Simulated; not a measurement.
# Zr2Cl: what a guessed cell relaxes into, part 2 of 2

The task: take a trial cell of Zr2Cl to zero force and stress.

DFT PBE, scalar-relativistic, plane waves, PAW.

**4. Spin check on a coarse mesh**

The input, input.yaml:

```yaml
crystal:
  lattice:
    - [5.1017738283, 0.0, 0.0]
    - [-2.5508869142, 4.4182657397, 0.0]
    - [0.0, 0.0, 3.0053935718]
  atoms:
    - { symbol: Zr, position: [0.3333333333, 0.6666666667, 0.5], spin: 1.0 }
    - { symbol: Zr, position: [0.6666666667, 0.3333333333, 0.5], spin: 1.0 }
    - { symbol: Cl, position: [0.0, 0.0, 0.0] }
basis:
  ecutwfc: 420
kpoints:
  mp_grid: { grid: [6, 6, 6] }
hamiltonian:
  xc: pbe
scf:
  occupations: { method: gaussian, width: 0.1 }
  lower_state_search: "off"
output:
  forces: true
  stress: true
  eigenvalues: true
  populations: true
magnetization:
  spin_polarized: true
```

Run with:

```bash
> dft run input.yaml --threads 1 --pin off --max-ram 2560MiB --backend cpu --events-out ev --progress --plain --runs-dir out
```

Standard output (excerpt; [...] marks lines left out):

```text
[...]
SCF converged after 20 iterations
Magnetization: 1.5066 μB (16.2533 up, 14.7467 down)
Absolute magnetization: 1.5066 μB (∫|ρ↑−ρ↓|, with the PAW one-centre terms)
Spin contamination: 0.0256 ħ² per cell (⟨S²⟩ above its minimum at these occupations)
Per-site moments (μB) at R_I (Å): [(0.4775030445779439, 1.2150230784134284), (0.47750304457794396, 1.2150230784134284), (0.06238937899820017, 1.2397248483675)]
Free energy (F): -9445.523500 eV
[...]
E sigma→0 (E₀):  -9445.515074 eV
Entropy (-TS):   -0.016853 eV (-5.618 meV/atom)
Fermi energy:    11.704015 eV
[...]
--- Forces (eV/Å), atoms counted from 1 ---
  atom   1  Zr    -0.00000000    -0.00000000     0.00000000
  atom   2  Zr     0.00000000     0.00000000     0.00000000
  atom   3  Cl    -0.00000000     0.00000000     0.00000000
[...]
--- Stress (GPa, compression-positive) ---
        0.817763       0.000000       0.000000
        0.000000       0.817763       0.000000
        0.000000       0.000000       0.885023
  P = ⅓ Tr σ = 0.8402 GPa (8.402 kbar)
--- Band table (eV; the first three rows and the last of 56) ---
  k-point 0 ↑: bands = ["-37.3384", "-37.1484", "-15.7397", "-15.7397", "-15.0211", "-15.0211", "-14.9019", "-14.7508", "-5.1033", "6.0376", "6.0376", "8.2984", "9.4272", "10.1574", "10.8689", "11.5969", "11.5969", "13.8832", "13.8832", "14.2752", "14.2752"]
[...]
--- Löwdin populations: 3 sites ---
  site symbol       q [e]    m [muB]
     0     Zr     11.7998     0.7071
     1     Zr     11.7998     0.7071
     2     Cl      7.2302     0.0665
  spilling = 0.005490 (of n_electrons = 31.000000)
```

Run time: 19 s. Hardware: 1 thread of Intel Xeon at 2.50GHz (Skylake/Cascade Lake), shared host; peak memory 0.4 GiB.

Site by site:

| atom | moment in the atom's sphere (μB) | Löwdin electrons |
| --- | --- | --- |
| Zr1 | 0.48 | 11.80 |
| Zr2 | 0.48 | 11.80 |
| Cl3 | 0.06 | 7.23 |

The Löwdin counts miss 0.17 of the 31 electrons, which the atomic orbitals do not span, so they are no charges.

The same cell is solved with trial moments on Zr. The largest site moment that stays is 0.48 μB and the cell's total 1.51 μB. The workflow keeps spin only above 0.25 μB on a site, so spin is kept from here on.

**5. Relaxation on the finer mesh**

The end of the coarse run is made exact in the group found at a tolerance of 0.06 Å and reduced to its primitive cell.

The input, input.yaml:

```yaml
crystal:
  lattice:
    - [5.1017738283, 0.0, 0.0]
    - [-2.5508869142, 4.4182657397, 0.0]
    - [0.0, 0.0, 3.0053935718]
  atoms:
    - { symbol: Zr, position: [0.3333333333, 0.6666666667, 0.5], spin: 0.53 }
    - { symbol: Zr, position: [0.6666666667, 0.3333333333, 0.5], spin: 0.53 }
    - { symbol: Cl, position: [0.0, 0.0, 0.0] }
basis:
  ecutwfc: 420
kpoints:
  mp_grid: { grid: [12, 12, 16] }
hamiltonian:
  xc: pbe
scf:
  occupations: { method: gaussian, width: 0.1 }
output:
  forces: true
  stress: true
  eigenvalues: true
  populations: true
  write_density: true
  write_potential: true
  elf: true
  volumetric_format: npy
magnetization:
  spin_polarized: true
relax:
  adjacent_minimum: "off"
  f_tol: 0.01
  max_steps: 80
  cell: { stress_tol: 0.05 }
```

Run with:

```bash
> dft run input.yaml --threads 1 --pin off --max-ram 2560MiB --backend cpu --events-out ev --progress --plain --runs-dir out
```

Standard output (excerpt; [...] marks lines left out):

```text
Warning: RAYON_NUM_THREADS=1 ignored (pool sized by the plan → 1); use --threads N
[...]
[... 4 set-up lines as earlier in the session ...]
[...]
Crystal: 3 atoms, lattice volume = 67.745 Å³
Basis set: ecut = 420 eV, 1313 PW (Γ), exchange–correlation on 72×72×48 points (8 copies of the dense FFT grid, shifted against one another)
Bands: 21, of which v1, the nominal top of the filled ones, is band 16 counted from 1 (15 counted from 0)
[... 1 set-up line as earlier in the session ...]
Space group: P6/mmm (ITA 191), of the structure as read, at distance tolerance 4.1e-5 Å
Magnetic group: BNS 191.233 (UNI 1463), of the structure as read, at distance tolerance 4.1e-5 Å
k-points: 171 of 2304
[...]
Starting moments: Σ|m| = 1.06 μB on 2 of 3 sites
[...]
       -0.000000      -0.000000       0.002243
  P = ⅓ Tr σ = 0.0010 GPa (0.010 kbar)
--- Band table (eV; the first three rows and the last of 342) ---
[... band rows left out ...]
[...]
--- Relaxed structure (3 steps of the walk, 3 accepted, 1 SCFs on fresh bases) ---
  F+E_penalty+E_count = -9445.53196053 eV   max|allowed force component| = 2.284e-17 eV/Å   (the final SCF, on the basis selected at the relaxed cell)
  cell:  # Å, volume = 68.6990 Å³
    - [5.130005844564235, 2.9027227641136947e-11, 0.0]
    - [-2.565002922307256, 4.442715382940758, 0.0]
    - [0.0, 0.0, 3.014284710555736]
  atoms:
    - { symbol: Zr, position: [0.3333333333333333, 0.6666666666666667, 0.5000000000000001] }
    - { symbol: Zr, position: [0.6666666666666666, 0.33333333333333337, 0.5000000000000001] }
    - { symbol: Cl, position: [4.594587469632878e-36, 4.994708009787774e-36, 0.0] }
--- Löwdin populations: 3 sites ---
  site symbol       q [e]    m [muB]
     0     Zr     11.7951     0.6779
     1     Zr     11.7951     0.6779
     2     Cl      7.2398     0.0560
  spilling = 0.005488 (of n_electrons = 31.000000)
```

Wall time 6 min (1 thread of Intel Xeon at 2.50GHz (Skylake/Cascade Lake), shared host); peak memory 0.69 GiB.

Relaxation path:

```
step  energy from step 1 (eV/cell)  largest force component (eV/Å)  pressure (GPa)  volume (Å³)
   1                        0.0000                          0.0000            0.65        67.74
   2                       -0.0018                          0.0000           -0.07        68.77
   3                       -0.0019                          0.0000            0.00        68.70
   4                       -0.0020                          0.0000            0.00        68.70
```

Step 1 is the start. Step 4 repeats the geometry before it on a plane-wave basis chosen anew for that cell, so its energy need not be comparable with the rows above.

|  | before | after | change |
| --- | --- | --- | --- |
| a (Å) | 5.102 | 5.130 | +0.6 % |
| b (Å) | 5.102 | 5.130 | +0.6 % |
| c (Å) | 3.005 | 3.014 | +0.3 % |
| volume (Å³/atom) | 22.58 | 22.90 | +1.4 % |
| shortest distance (Å) | 2.946 | 2.962 | +0.6 % |
| space group (0.01 Å) | P6/mmm | P6/mmm | same |

Forces and stress were held to the start's 24 operations: a distortion of lower symmetry was not tested.

By site:

| atom | moment in the atom's sphere (μB) | Löwdin electrons |
| --- | --- | --- |
| Zr1 | 0.46 | 11.80 |
| Zr2 | 0.46 | 11.80 |
| Cl3 | 0.05 | 7.24 |

The Löwdin counts miss 0.17 of the 31 electrons, which the atomic orbitals do not span, so they are no charges.

Density in a lattice plane of the grid's cell (edges 5.13 and 5.13 Å, at 0.500 of the third edge), which holds Zr.

Ten even steps from '0' (0.07 e/Å³) to '9' (4.10 e/Å³):
```
000000000000000000000000
000000000011100000000000
000000001233210000000000
000000135776310000000000
000002479998410000000000
000014898897310000000000
000137987995200000000000
000147999862100000000000
000246887421000001111000
000124442100000124442100
000011110000012478864200
000000000000126899974100
000000000000259978973100
000000000001379889841000
000000000001489997420000
000000000001367753100000
000000000001233210000000
000000000000111000000000
000000000000000000000000
000000000000000000000000
```
Columns run along the first of these edges and rows up along the second, over one cell in 24 and 20 even steps from the bottom left corner. Atoms in the plane (fractional): Zr at (0.33, 0.67), Zr at (0.67, 0.33).

ELF in the same plane.

Ten even steps from ' ' (0.06) to '@' (0.82):
```
              ..::------------::..              
              ..::--====--::....                
            ..--**######**==::                  
          ::++%%@@@@@@@@@@**::                  
        ::**@@@@##**%%@@@@**::                  
......::**@@@@++..::##@@@@++........          ..
--::::==%%@@**::  ==%%@@**--::--::..          ::
==----++%%@@##++**%%%%##--------::............--
==----++%%@@@@@@@@%%**==--==--::--==++**==--::--
==----++##@@@@@@##++----==----++##@@@@@@##++----
==--::--==**++==--::--==--==**%%@@@@@@@@%%++----
==--............::--------##%%%%**++##@@%%++----
--::          ..::--::--**@@%%==  ::**@@%%==::::
....          ........++@@@@##::..++@@@@**::....
                    ::**@@@@%%**##@@@@**::      
                    ::**@@@@@@@@@@%%++::        
                    ::==**######**--..          
                  ....::--====--::..            
                ..::------------::..            
              ..::--==========--::..            
```
Columns run along the first of these edges and rows up along the second, over one cell in 24 and 20 even steps from the bottom left corner. Atoms in the plane (fractional): Zr at (0.33, 0.67), Zr at (0.67, 0.33).

Both are smooth fields of the valence electrons: close to the nuclei they are not physical.

Spin density (up less down) in a lattice plane of the grid's cell (edges 5.13 and 5.13 Å, at 0.500 of the third edge), which holds Zr.

Values in e/Å³, 12 rows by 12 columns:
```
0.00 0.00 0.01 0.02 0.06 0.10 0.10 0.06 0.02 0.01 0.00 0.00
0.00 0.01 0.02 0.05 0.10 0.09 0.10 0.05 0.02 0.01 0.00 0.00
0.01 0.02 0.05 0.11 0.08 0.08 0.12 0.05 0.02 0.01 0.01 0.01
0.04 0.06 0.10 0.08 0.07 0.08 0.10 0.06 0.04 0.02 0.02 0.02
0.08 0.10 0.09 0.08 0.08 0.09 0.10 0.08 0.06 0.05 0.05 0.06
0.10 0.10 0.10 0.12 0.10 0.10 0.10 0.10 0.10 0.12 0.10 0.10
0.08 0.06 0.05 0.05 0.06 0.08 0.10 0.09 0.08 0.08 0.09 0.10
0.04 0.02 0.02 0.02 0.04 0.06 0.10 0.08 0.07 0.08 0.10 0.06
0.01 0.01 0.01 0.01 0.02 0.05 0.12 0.08 0.08 0.11 0.05 0.02
0.00 0.00 0.00 0.01 0.02 0.05 0.10 0.09 0.10 0.05 0.02 0.01
0.00 0.00 0.00 0.01 0.02 0.06 0.10 0.10 0.06 0.02 0.01 0.00
0.00 0.00 0.00 0.01 0.04 0.08 0.10 0.08 0.04 0.01 0.00 0.00
```
Columns run along the first of these edges and rows up along the second, over one cell in 12 and 12 even steps from the bottom left corner. Atoms in the plane (fractional): Zr at (0.33, 0.67), Zr at (0.67, 0.33).

The highest ELF values outside the cores: 0.89 in the shell around Cl, 0.8 Å from Cl; 0.69 between the atoms, 2.1 Å from Zr.

**6. What came out**

The summary covers parts 1 to 2. Changes of volume or cell count from the first structure of part 1.

| quantity | value |
| --- | --- |
| symmetry at the end (tolerance 0.05 Å) | space group P6/mmm (No. 191) |
| conventional cell | a = 5.130 Å, b = 5.130 Å, c = 3.014 Å, α = 90.00°, β = 90.00°, γ = 120.00° |
| volume | 22.90 Å³/atom |
| energy over the elements (uncorrected; H, N, O, F and Cl as molecules) | +0.53 eV/atom |
| gap on the mesh | none (metal) |
| total moment | 1.44 μB/cell |

What this shows: The space group P6/mmm (No. 191) is kept, and the volume per atom grows by 23.0 % from the first guess. With a positive formation energy it can't be a ground state. No finished test with a distortion of lower symmetry is shown, so the end may be a saddle point. Other magnetic orders were not searched.
